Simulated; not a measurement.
# Al2Ru: energy landscapes

The task, for Al2Ru: disturb the structure and relax it again.

Program: an electronic-structure code. Level of theory: DFT PBEsol, scalar-relativistic, plane waves, PAW. These are calculated values, not measurements.

1 further run of the same task is left out (set aside as unsound or not needed).

**1. Starting point**

It takes space group I4/mmm (No. 139, tetragonal). The conventional cell has a = 3.121 Å, b = 3.121 Å, c = 8.423 Å, α = 90.00°, β = 90.00°, γ = 90.00°. Around Al (site symmetry 4mm) lie 5 Ru at 2.58 to 2.87 Å and 5 Al at 2.68 to 2.69 Å. Ru (site symmetry 4/mmm) is surrounded by 10 Al at 2.58 to 2.87 Å.

As a file:

```cif
data_structure
_symmetry_space_group_name_H-M 'I4/mmm'
_symmetry_Int_Tables_number 139
_cell_length_a 3.1214
_cell_length_b 3.1214
_cell_length_c 8.4231
_cell_angle_alpha 90.000
_cell_angle_beta 90.000
_cell_angle_gamma 90.000
_cell_volume 82.07
loop_
_atom_site_label
_atom_site_type_symbol
_atom_site_symmetry_multiplicity
_atom_site_Wyckoff_symbol
_atom_site_fract_x
_atom_site_fract_y
_atom_site_fract_z
_atom_site_occupancy
Al1 Al 4 e 0.50000 0.50000 0.15908 1
Ru1 Ru 2 a 0.00000 0.00000 0.00000 1
```

It goes back to an entry of the Materials Project, which need not be the stable form.

It is the result of an earlier relaxation at this level (volume 13.68 Å³/atom; gap on the mesh: none (metal)).

**2. The reference cell**

The reference gives a free energy of -6867.5740 eV, pressure 0.00 GPa, largest force 0.003 eV/Å and gap on the mesh none (metal). It was computed beforehand with the settings of the runs below.

**3. The disturbance**

Cell sheared at random, sigma 0.01, atoms nudged by 0.01 Å. Displacements in the unstrained cell, with the mean shift removed:

| atom | ux (Å) | uy (Å) | uz (Å) |
| --- | --- | --- | --- |
| Al1 | 0.000 | 0.007 | 0.000 |
| Al2 | -0.012 | -0.005 | -0.001 |
| Ru3 | 0.012 | -0.002 | 0.001 |

Strain (xx, yy, zz, yz, xz, xy; engineering shear): (0.0004, -0.0017, 0.0014, 0.0102, 0.0113, -0.0087).

**4. The disturbed cell, one point**

input.yaml

```yaml
crystal:
  lattice:
    - [-1.5442182296, 1.5861867735, 4.2163791355]
    - [1.5918661289, -1.5433882358, 4.2181761681]
    - [1.5306245772, 1.5297945834, -4.2005192404]
  atoms:
    - { symbol: Al, position: [0.6613707144, 0.6590621035, 0.0022410957] }
    - { symbol: Al, position: [0.3391739438, 0.3369950125, -0.0054904821] }
    - { symbol: Ru, position: [-0.0005446582, 0.003942884, 0.0032493864] }
basis:
  ecutwfc: 420
kpoints:
  mp_grid: { grid: [16, 16, 16] }
hamiltonian:
  xc: pbesol
scf:
  occupations: { method: gaussian, width: 0.15 }
output:
  forces: true
  stress: true
  eigenvalues: true
```

Command:

```bash
dft run input.yaml --threads 2 --pin off --max-ram 5120MiB --backend cpu --events-out ev --progress --plain --runs-dir out
```

The log of the run (excerpt; [...] marks lines left out):

```text
Warning: RAYON_NUM_THREADS=2 ignored (pool sized by the plan → 2); use --threads N
[...]
Pseudopotentials: kind: paw
Pseudopotential: Al, paw, valence charge 3, recommended cutoff 420 eV (normal), Al.paw
Pseudopotential: Ru, paw, valence charge 16, recommended cutoff 420 eV (normal), Ru.paw
Functional definition: PBEsol
[...]
Crystal: 3 atoms, lattice volume = 41.029 Å³
Basis set: ecut = 420 eV, 793 PW (Γ), FFT grids on a1+a3, a2+a3, a3, exchange–correlation on 48×48×64 points (8 copies of the dense FFT grid, shifted against one another)
Bands: 15, of which v1, the nominal top of the filled ones, is band 11 counted from 1 (10 counted from 0)
Symmetry: 1 space group operations
[...]
SCF converged after 6 iterations
Free energy (F): -6867.565002 eV
[...]
E sigma→0 (E₀):  -6867.563418 eV
Entropy (-TS):   -0.003168 eV (-1.056 meV/atom)
Fermi energy:    14.037123 eV
[...]
--- Forces (eV/Å), atoms counted from 1 ---
  atom   1  Al     0.01369256    -0.07841361    -0.02466789
  atom   2  Al     0.14557420     0.05867267     0.02441452
  atom   3  Ru    -0.15926582     0.01974096     0.00025303
[...]
--- Stress (GPa, compression-positive) ---
        0.076760       1.245973      -1.990912
        1.245973       0.484666      -1.795816
       -1.990912      -1.795816      -0.324595
  P = ⅓ Tr σ = 0.0789 GPa (0.789 kbar)
--- Band table (eV; the first three rows and the last of 2052) ---
  k-point 0: bands = ["-58.4625", "-28.5109", "-28.5028", "-28.4335", "3.1213", "8.6062", "10.2067", "12.0149", "12.0697", "12.0949", "13.0940", "16.4537", "18.6891", "20.1324", "20.1851"]
[...]
```

Run time: 41 s. Hardware: 2 threads of AMD EPYC 7R43 (Zen 3), shared host; peak memory 1.5 GiB.

**5. Relaxing from there**

input.yaml, as its differences from that of step 4:

```diff
@@ -21 +21,6 @@
   eigenvalues: true
+relax:
+  adjacent_minimum: "off"
+  f_tol: 0.01
+  max_steps: 80
+  cell: { stress_tol: 0.1 }
```

Command:

```bash
dft run input.yaml --threads 2 --pin off --max-ram 5120MiB --backend cpu --events-out ev --progress --plain --runs-dir out
```

The log of the run:

```text
Warning: RAYON_NUM_THREADS=2 ignored (pool sized by the plan → 2); use --threads N
basis.fft_grid_basis auto: the FFT boxes are laid along the combinations [[1, 0, 1], [0, 1, 1], [0, 0, 1]] of the cell's own vectors, 3.116, 3.123 and 4.725 Å long. The dense box has 24×24×32 points. Along the cell's own vectors, as sized, it would have 32×32×32, 1.78 times as many. basis.fft_grid_basis: typed keeps the cell's own vectors: state it where this run's energies or levels are differenced outside the engine with another run's, or held beside a run that keeps those vectors.
Engine: dft, x86_64-unknown-linux-gnu
[... 4 set-up lines as earlier in the session ...]
  exchange = pbesol_x
  correlation = pbesol_c
Crystal: 3 atoms, lattice volume = 41.029 Å³
Basis set: ecut = 420 eV, 793 PW (Γ), FFT grids on a1+a3, a2+a3, a3, exchange–correlation on 48×48×64 points (8 copies of the dense FFT grid, shifted against one another)
Bands: 15, of which v1, the nominal top of the filled ones, is band 11 counted from 1 (10 counted from 0)
[... 1 set-up line as earlier in the session ...]
Space group: P1 (ITA 1), of the structure as read, at distance tolerance 3.4e-5 Å
k-points: 2052 of 4096 (time reversal used)
Non-local potential: Al, projectors of the file, l = 0: 2, l = 1: 2, l = 2: 1
Non-local potential: Ru, projectors of the file, l = 0: 3, l = 1: 2, l = 2: 2, l = 3: 1
PAW form: soft (Blöchl's): semilocal exchange-correlation on the pseudo side does not see the compensation charge
PAW frozen core: Al, regenerated for the run's functional, and the local potential with it (the file was generated under x = pbe(κ = 0.804, μ = 0.2195149727645171), c = pbe(β = 0.06672455060314922))
PAW frozen core: Ru, regenerated for the run's functional, and the local potential with it (the file was generated under x = pbe(κ = 0.804, μ = 0.2195149727645171), c = pbe(β = 0.06672455060314922))
PAW one-centre angular grid: Al, 110 points (default); XC on 64 Gauss nodes
PAW one-centre angular grid: Ru, 590 points (default); XC on 64 Gauss nodes
Initial density: superposition of atomic densities (neutral atoms: chi_scale 0, normalization atom), corrected by the library's trained network
Initial wavefunctions: pseudopotential atomic-orbital guess
Functional: x = pbesol(κ = 0.804, μ = 0.12345679012345678), c = pbesol(β = 0.046)
SCF iter   1: F=—  HF=-6867.571809 eV  |F-HF|=—  |Δ(HF+E_count)|=         —  Δρ=8.33e-3  dr2=3.63e-2  ethr=1.77e-3  ⟨swp⟩=5.1  Hψ=163973  notcnv=0
preconditioner: auto → Kerker (q_TF=auto, 2.459 Å⁻¹)  [metal: Δε(μ)=0.043 eV  Ē_g=7.326 eV  σ=0.150 eV  W_gap=0.16  n_scr=10 (ndim 8)  ℏωp=21.7 eV  f_vac=0.000  D(μ)=0.18/eV (n_scr^D=0)]
SCF iter   2: F=—  HF=-6867.566478 eV  |F-HF|=—  |Δ(HF+E_count)|=   5.33e-3  Δρ=3.61e-3  dr2=7.34e-3  ethr=1.65e-4  ⟨swp⟩=1.0  Hψ=47202  notcnv=0
SCF iter   3: F=—  HF=-6867.565072 eV  |F-HF|=—  |Δ(HF+E_count)|=   1.41e-3  Δρ=7.04e-4  dr2=2.36e-4  ethr=3.34e-5  ⟨swp⟩=2.3  Hψ=44538  notcnv=0
SCF iter   4: F=—  HF=-6867.565003 eV  |F-HF|=—  |Δ(HF+E_count)|=   6.96e-5  Δρ=1.09e-4  dr2=4.18e-6  ethr=1.07e-6  ⟨swp⟩=2.5  Hψ=51593  notcnv=0
SCF iter   5: F=—  HF=-6867.565002 eV  |F-HF|=—  |Δ(HF+E_count)|=   5.91e-7  Δρ=3.22e-5  dr2=5.07e-7  ethr=1.90e-8  ⟨swp⟩=2.1  Hψ=48012  notcnv=0
SCF iter   6: F=-6867.565002 eV  HF=-6867.565002 eV  |F-HF|=5.15e-9  |Δ(HF+E_count)|=   1.10e-7  Δρ=6.21e-6  dr2=1.17e-8  ethr=4.55e-10  ⟨swp⟩=5.0  Hψ=138702  notcnv=0
SCF 1 converged in 6 iterations: F = -6867.565002 eV  dr2 = 1.17e-8
relax step   1: F+E_penalty+E_count = -6867.56500186 eV  Δ(F+E_penalty+E_count) = +0.000e0 eV  max|allowed force component| = 1.593e-1 eV/Å  Δτ_max = 0.0000 Å  P = +0.079 GPa  Ω = 41.029 Å³  (6 SCF iters, dr2 threshold 1.00e-7 eV, accepted)
Crystal: 3 atoms, lattice volume = 41.017 Å³
Basis set: ecut = 420 eV, 795 PW (Γ), FFT grids on a1+a3, a2+a3, a3, exchange–correlation on 48×48×64 points (8 copies of the dense FFT grid, shifted against one another)
Initial density: handed on by an earlier stage of this run
Initial wavefunctions: those handed on with the density
iter 1 solved again at ethr=4.05e-6 eV; its pass at ethr=3.10e-3 eV (dr2=8.91e-4 eV) is discarded
SCF iter   1: F=—  HF=-6867.573298 eV  |F-HF|=—  |Δ(HF+E_count)|=         —  Δρ=1.89e-3  dr2=7.14e-4  ethr=4.05e-6  ⟨swp⟩=2.0  Hψ=197654  notcnv=0
preconditioner: auto → Kerker (q_TF=auto, 2.459 Å⁻¹)  [metal: Δε(μ)=0.028 eV  Ē_g=7.340 eV  σ=0.150 eV  W_gap=0.11  n_scr=10 (ndim 8)  ℏωp=21.7 eV  f_vac=0.000  D(μ)=0.28/eV (n_scr^D=0)]
SCF iter   2: F=—  HF=-6867.573190 eV  |F-HF|=—  |Δ(HF+E_count)|=   1.09e-4  Δρ=1.06e-3  dr2=2.66e-4  ethr=3.25e-6  ⟨swp⟩=1.0  Hψ=30780  notcnv=0
SCF iter   3: F=—  HF=-6867.573117 eV  |F-HF|=—  |Δ(HF+E_count)|=   7.30e-5  Δρ=1.08e-4  dr2=3.66e-6  ethr=1.21e-6  ⟨swp⟩=2.2  Hψ=45340  notcnv=0
iter 4 did not close the SCF: its close was put off for the readings that it lacked (scf_convergence_deferred on its scf_iter line)
SCF iter   4: F=-6867.573115 eV  HF=-6867.573115 eV  |F-HF|=2.55e-8  |Δ(HF+E_count)|=   1.09e-6  Δρ=1.64e-5  dr2=6.23e-8  ethr=1.66e-8  ⟨swp⟩=2.7  Hψ=51528  notcnv=0
iter 5 did not close the SCF: its close was put off for the readings that it lacked (scf_convergence_deferred on its scf_iter line)
SCF iter   5: F=-6867.573115 eV  HF=-6867.573115 eV  |F-HF|=1.72e-9  |Δ(HF+E_count)|=   1.21e-8  Δρ=3.07e-6  dr2=3.32e-9  ethr=2.83e-10  ⟨swp⟩=2.5  Hψ=51505  notcnv=0
SCF iter   6: F=-6867.573115 eV  HF=-6867.573115 eV  |F-HF|=1.00e-10  |Δ(HF+E_count)|=  5.40e-10  Δρ=6.76e-7  dr2=1.81e-10  ethr=1.51e-11  ⟨swp⟩=1.6  Hψ=86529  notcnv=0
SCF 2 converged in 6 iterations: F = -6867.573115 eV  dr2 = 1.81e-10
relax step   2: F+E_penalty+E_count = -6867.57311549 eV  Δ(F+E_penalty+E_count) = -8.114e-3 eV  max|allowed force component| = 8.020e-2 eV/Å  Δτ_max = 0.0079 Å  P = +0.116 GPa  Ω = 41.017 Å³  energy of the carried Pulay correction = +4.271e-6 eV  (6 SCF iters, dr2 threshold 3.00e-7 eV, accepted)
Crystal: 3 atoms, lattice volume = 41.033 Å³
iter 1 solved again at ethr=2.91e-7 eV; its pass at ethr=3.10e-3 eV (dr2=6.40e-5 eV) is discarded
SCF iter   1: F=—  HF=-6867.573907 eV  |F-HF|=—  |Δ(HF+E_count)|=         —  Δρ=6.58e-4  dr2=7.17e-5  ethr=2.91e-7  ⟨swp⟩=2.0  Hψ=175005  notcnv=0
preconditioner: auto → Kerker (q_TF=auto, 2.459 Å⁻¹)  [metal: Δε(μ)=0.040 eV  Ē_g=7.337 eV  σ=0.150 eV  W_gap=0.15  n_scr=10 (ndim 8)  ℏωp=21.7 eV  f_vac=0.000  D(μ)=0.28/eV (n_scr^D=0)]
SCF iter   2: F=—  HF=-6867.573897 eV  |F-HF|=—  |Δ(HF+E_count)|=   9.89e-6  Δρ=3.55e-4  dr2=2.55e-5  ethr=2.91e-7  ⟨swp⟩=1.0  Hψ=30780  notcnv=0
SCF iter   3: F=—  HF=-6867.573889 eV  |F-HF|=—  |Δ(HF+E_count)|=   7.54e-6  Δρ=3.78e-5  dr2=6.95e-7  ethr=1.16e-7  ⟨swp⟩=2.0  Hψ=51513  notcnv=0
iter 4 did not close the SCF: its close was put off for the readings that it lacked (scf_convergence_deferred on its scf_iter line)
SCF iter   4: F=-6867.573889 eV  HF=-6867.573889 eV  |F-HF|=2.71e-9  |Δ(HF+E_count)|=   2.49e-7  Δρ=8.74e-6  dr2=1.01e-8  ethr=3.16e-9  ⟨swp⟩=2.4  Hψ=44815  notcnv=0
iter 5 did not close the SCF: its close was put off for the readings that it lacked (scf_convergence_deferred on its scf_iter line)
SCF iter   5: F=-6867.573889 eV  HF=-6867.573889 eV  |F-HF|=3.18e-10  |Δ(HF+E_count)|=   1.04e-9  Δρ=1.23e-6  dr2=5.70e-10  ethr=4.58e-11  ⟨swp⟩=2.4  Hψ=52834  notcnv=0
SCF iter   6: F=-6867.573889 eV  HF=-6867.573889 eV  |F-HF|=2.18e-11  |Δ(HF+E_count)|=  9.82e-11  Δρ=2.89e-7  dr2=3.65e-11  ethr=2.59e-12  ⟨swp⟩=1.6  Hψ=92712  notcnv=0
SCF 3 converged in 6 iterations: F = -6867.573889 eV  dr2 = 3.65e-11
relax step   3: F+E_penalty+E_count = -6867.57388908 eV  Δ(F+E_penalty+E_count) = -7.736e-4 eV  max|allowed force component| = 3.294e-2 eV/Å  Δτ_max = 0.0046 Å  P = +0.010 GPa  Ω = 41.033 Å³  energy of the carried Pulay correction = -1.307e-6 eV  (6 SCF iters, dr2 threshold 3.00e-7 eV, accepted)
Crystal: 3 atoms, lattice volume = 41.034 Å³
iter 1 solved again at ethr=1.04e-7 eV; its pass at ethr=3.10e-3 eV (dr2=2.29e-5 eV) is discarded
SCF iter   1: F=—  HF=-6867.574030 eV  |F-HF|=—  |Δ(HF+E_count)|=         —  Δρ=3.28e-4  dr2=2.33e-5  ethr=1.04e-7  ⟨swp⟩=2.0  Hψ=173856  notcnv=0
preconditioner: auto → Kerker (q_TF=auto, 2.459 Å⁻¹)  [metal: Δε(μ)=0.044 eV  Ē_g=7.336 eV  σ=0.150 eV  W_gap=0.16  n_scr=10 (ndim 8)  ℏωp=21.7 eV  f_vac=0.000  D(μ)=0.28/eV (n_scr^D=0)]
SCF iter   2: F=—  HF=-6867.574029 eV  |F-HF|=—  |Δ(HF+E_count)|=   1.27e-6  Δρ=1.82e-4  dr2=8.82e-6  ethr=1.04e-7  ⟨swp⟩=1.0  Hψ=30780  notcnv=0
SCF iter   3: F=—  HF=-6867.574026 eV  |F-HF|=—  |Δ(HF+E_count)|=   2.72e-6  Δρ=1.88e-5  dr2=1.75e-7  ethr=4.01e-8  ⟨swp⟩=2.1  Hψ=43242  notcnv=0
iter 4 did not close the SCF: its close was put off for the readings that it lacked (scf_convergence_deferred on its scf_iter line)
SCF iter   4: F=-6867.574026 eV  HF=-6867.574026 eV  |F-HF|=1.22e-9  |Δ(HF+E_count)|=   6.64e-8  Δρ=4.13e-6  dr2=2.95e-9  ethr=7.94e-10  ⟨swp⟩=2.1  Hψ=43724  notcnv=0
iter 5 did not close the SCF: its close was put off for the readings that it lacked (scf_convergence_deferred on its scf_iter line)
SCF iter   5: F=-6867.574026 eV  HF=-6867.574026 eV  |F-HF|=1.00e-10  |Δ(HF+E_count)|=  3.18e-10  Δρ=6.55e-7  dr2=1.70e-10  ethr=1.34e-11  ⟨swp⟩=2.3  Hψ=52342  notcnv=0
SCF iter   6: F=-6867.574026 eV  HF=-6867.574026 eV  |F-HF|=1.00e-11  |Δ(HF+E_count)|=  2.00e-11  Δρ=1.41e-7  dr2=1.28e-11  ethr=1.00e-12  ⟨swp⟩=1.1  Hψ=70810  notcnv=0
SCF 4 converged in 6 iterations: F = -6867.574026 eV  dr2 = 1.28e-11
relax step   4: F+E_penalty+E_count = -6867.57402579 eV  Δ(F+E_penalty+E_count) = -1.367e-4 eV  max|allowed force component| = 2.510e-4 eV/Å  Δτ_max = 0.0034 Å  P = +0.001 GPa  Ω = 41.034 Å³  energy of the carried Pulay correction = -1.418e-6 eV  (6 SCF iters, dr2 threshold 7.94e-8 eV, accepted)
Initial wavefunctions: pseudopotential atomic-orbital guess (no wavefunctions were taken with the density)
iter 1 solved again at ethr=5.69e-8 eV; its pass at ethr=3.10e-3 eV (dr2=1.25e-5 eV) is discarded
SCF iter   1: F=—  HF=-6867.574036 eV  |F-HF|=—  |Δ(HF+E_count)|=         —  Δρ=2.31e-5  dr2=1.73e-8  ethr=5.69e-8  ⟨swp⟩=3.0  Hψ=250116  notcnv=0
preconditioner: auto → Kerker (q_TF=auto, 2.459 Å⁻¹)  [metal: Δε(μ)=0.044 eV  Ē_g=7.336 eV  σ=0.150 eV  W_gap=0.17  n_scr=10 (ndim 8)  ℏωp=21.7 eV  f_vac=0.000  D(μ)=0.28/eV (n_scr^D=0)]
SCF iter   2: F=—  HF=-6867.574039 eV  |F-HF|=—  |Δ(HF+E_count)|=   2.33e-6  Δρ=1.15e-5  dr2=3.77e-9  ethr=7.85e-11  ⟨swp⟩=2.0  Hψ=48974  notcnv=0
iter 3 did not close the SCF: its close was put off for the readings that it lacked (scf_convergence_deferred on its scf_iter line)
SCF iter   3: F=-6867.574039 eV  HF=-6867.574039 eV  |F-HF|=1.82e-12  |Δ(HF+E_count)|=   4.11e-9  Δρ=1.04e-6  dr2=5.63e-11  ethr=1.71e-11  ⟨swp⟩=2.1  Hψ=53210  notcnv=0
iter 4 did not close the SCF: its close was put off for the readings that it lacked (scf_convergence_deferred on its scf_iter line)
SCF iter   4: F=-6867.574039 eV  HF=-6867.574039 eV  |F-HF|=0.00e0  |Δ(HF+E_count)|=  1.27e-11  Δρ=1.94e-7  dr2=4.01e-12  ethr=1.00e-12  ⟨swp⟩=1.0  Hψ=30780  notcnv=0
iter 5 did not close the SCF: its close was put off for the readings that it lacked (scf_convergence_deferred on its scf_iter line)
SCF iter   5: F=-6867.574039 eV  HF=-6867.574039 eV  |F-HF|=1.82e-12  |Δ(HF+E_count)|=  1.82e-12  Δρ=2.25e-8  dr2=1.72e-13  ethr=1.00e-12  ⟨swp⟩=1.0  Hψ=30780  notcnv=0
iter 6 did not close the SCF: its close was put off for the readings that it lacked (scf_convergence_deferred on its scf_iter line)
SCF iter   6: F=-6867.574039 eV  HF=-6867.574039 eV  |F-HF|=1.82e-12  |Δ(HF+E_count)|=    0.00e0  Δρ=5.68e-9  dr2=1.18e-14  ethr=1.00e-12  ⟨swp⟩=1.0  Hψ=30780  notcnv=0
SCF iter   7: F=-6867.574039 eV  HF=-6867.574039 eV  |F-HF|=2.73e-12  |Δ(HF+E_count)|=  3.64e-12  Δρ=1.21e-9  dr2=3.48e-16  ethr=1.00e-12  ⟨swp⟩=1.8  Hψ=71362  notcnv=0
SCF 5 converged in 7 iterations: F = -6867.574039 eV  dr2 = 3.48e-16
relax step   5: F+E_penalty+E_count = -6867.57403877 eV  Δ(F+E_penalty+E_count) = -1.297e-5 eV  max|allowed force component| = 1.842e-4 eV/Å  Δτ_max = 0.0000 Å  P = +0.001 GPa  Ω = 41.034 Å³  stress off target by 1.52e-2 GPa  SCF on the basis re-selected at this cell (its energy is not comparable with the rows above)  (7 SCF iters)
basis re-selected at this cell: Δ(F+E_penalty+E_count) = -1.297e-5 eV, ΔP = +0.000 GPa vs the last step (what re-selecting the basis moved, of the pressure what is left beyond the Pulay correction that the steps carried, after the strain that the cell walked since its last selection, with what the two solves' SCF thresholds leave and, on support functions, any second-order correction that the steps lacked; it is no measure of the basis error at this ecutwfc). This SCF's stress stands 1.52e-2 GPa from its target on what of the cell is left free (relax.cell.stress_tol is 1.00e-1 GPa) and its largest allowed force component is 1.84e-4 eV/Å (relax.f_tol is 1.00e-2 eV/Å): within both
SCF converged after 7 iterations
Free energy (F): -6867.574039 eV
Harris-Foulkes:  -6867.574039 eV  (|F-HF|=2.73e-12)
Internal energy: -6867.570858 eV  (E = F + TS)
E sigma→0 (E₀):  -6867.572448 eV
Entropy (-TS):   -0.003181 eV (-1.060 meV/atom)
Fermi energy:    14.032157 eV
--- Per-component energies (eV) ---
  E_band       = -145.160847
  E_kinetic    = 566.782795
  E_local      = -2142.167751  (includes V_loc(G=0)·N_el)
  E_nonlocal   = 366.042802
  E_hartree    = 797.849172
  E_xc         = -271.168696
  E_vxc        = -300.741524  (∫ρ·V_xc dr)
  E_paw        = -4309.878192  (= ΣΔE_a)
  E_vpaw       = -230.775319  (= ΣTr[D̂ρ^β])
  E_aug_tail   = -0.000194  (compensation charges beyond the density's cutoff)
  E_ewald      = -1875.322367
  E_core_change = 0.291574  (= ΣΔE_core)
  E_smearing   = -0.003181  (= −TS)
  E_closure    = -0.000000  (closes the sum)
  Σ components = -6867.574039   (vs F -6867.574039, Δ=0.00e0)
--- Forces (eV/Å), atoms counted from 1 ---
  atom   1  Al    -0.00018424    -0.00013496     0.00007107
  atom   2  Al     0.00014508     0.00015749    -0.00005035
  atom   3  Ru     0.00003916    -0.00002253    -0.00002071
  max |Σ_I F_I| component: 2.54e-9 eV/Å
--- Stress (GPa, compression-positive) ---
       -0.004020       0.000912      -0.008756
        0.000912       0.003576      -0.008202
       -0.008756      -0.008202       0.004771
  P = ⅓ Tr σ = 0.0014 GPa (0.014 kbar)
--- Band table (eV; the first three rows and the last of 2052) ---
  k-point 0: bands = ["-58.4691", "-28.5147", "-28.5146", "-28.4375", "3.1212", "8.6084", "10.2047", "12.0440", "12.0445", "12.1000", "13.0784", "16.4743", "18.6899", "20.1280", "20.1290"]
  k-point 1: bands = ["-58.4684", "-28.5195", "-28.5191", "-28.4365", "3.2499", "8.7202", "10.2614", "11.4496", "11.8723", "12.7906", "12.9109", "16.4476", "18.2319", "19.4650", "19.9090"]
  k-point 2: bands = ["-58.4665", "-28.5331", "-28.5319", "-28.4337", "3.6302", "9.0369", "10.4331", "10.9596", "11.4211", "12.4406", "13.5268", "16.3987", "17.6235", "18.4127", "19.5154"]
  k-point 2051: bands = ["-58.4691", "-28.5148", "-28.5147", "-28.4400", "4.9743", "5.5987", "10.0419", "11.4215", "12.4852", "12.4856", "13.1045", "17.1781", "17.1793", "20.3331", "20.5706"]
--- Relaxed structure (4 steps of the walk, 4 accepted, 1 SCFs on fresh bases) ---
  F+E_penalty+E_count = -6867.57403877 eV   max|allowed force component| = 1.842e-4 eV/Å   (the final SCF, on the basis selected at the relaxed cell)
  cell:  # Å, volume = 41.0335 Å³
    - [-1.5608198802620818, 1.5609725038148774, 4.210475442691632]
    - [1.561043141698718, -1.5607642849223131, 4.210479807581858]
    - [1.56080918154654, 1.560754130744455, -4.2104047320433855]
  atoms:
    - { symbol: Al, position: [0.6590847383880438, 0.6590860402816163, 9.997001609820356e-6] }
    - { symbol: Al, position: [0.34091451738691847, 0.3409147037968774, -9.596165710013529e-6] }
    - { symbol: Ru, position: [7.44225037854921e-7, -7.440784935471287e-7, -4.0083589964366736e-7] }
```

Run time: 4.2 min. Hardware: 2 threads of AMD EPYC 7R43 (Zen 3), shared host; peak memory 1.7 GiB.

The steps of the relaxation:

```csv
step,energy from step 1 (eV/cell),largest force component (eV/Å),pressure (GPa),volume (Å³)
1,0.0000,0.1593,0.08,41.03
2,-0.0081,0.0802,0.12,41.02
3,-0.0089,0.0329,0.01,41.03
4,-0.0090,0.0003,0.00,41.03
5,-0.0090,0.0002,0.00,41.03
```

Step 1 is the start. Step 5 repeats the geometry before it on a plane-wave basis chosen anew for that cell, so its energy need not be comparable with the rows above.

|  | before | after | change |
| --- | --- | --- | --- |
| a (Å) | 4.762 | 4.754 | -0.2 % |
| b (Å) | 4.765 | 4.754 | -0.2 % |
| c (Å) | 4.725 | 4.754 | +0.6 % |
| α (°) | 141.58 | 141.66 | +0.1 % |
| β (°) | 141.65 | 141.67 | 0.0 % |
| γ (°) | 55.42 | 55.33 | -0.2 % |
| volume (Å³/atom) | 13.68 | 13.68 | 0.0 % |
| shortest distance (Å) | 2.541 | 2.582 | +1.6 % |
| space group (0.01 Å) | P1 | I4/mmm | changed |

**6. The disturbance**

All atoms moved at random, sigma 0.4 Å a component. Displacements in the unstrained cell, with the mean shift removed:

| atom | ux (Å) | uy (Å) | uz (Å) |
| --- | --- | --- | --- |
| Al1 | -0.138 | 0.380 | 0.066 |
| Al2 | 0.042 | -0.379 | 0.228 |
| Ru3 | 0.096 | -0.001 | -0.294 |

[end of part 1 of 2]
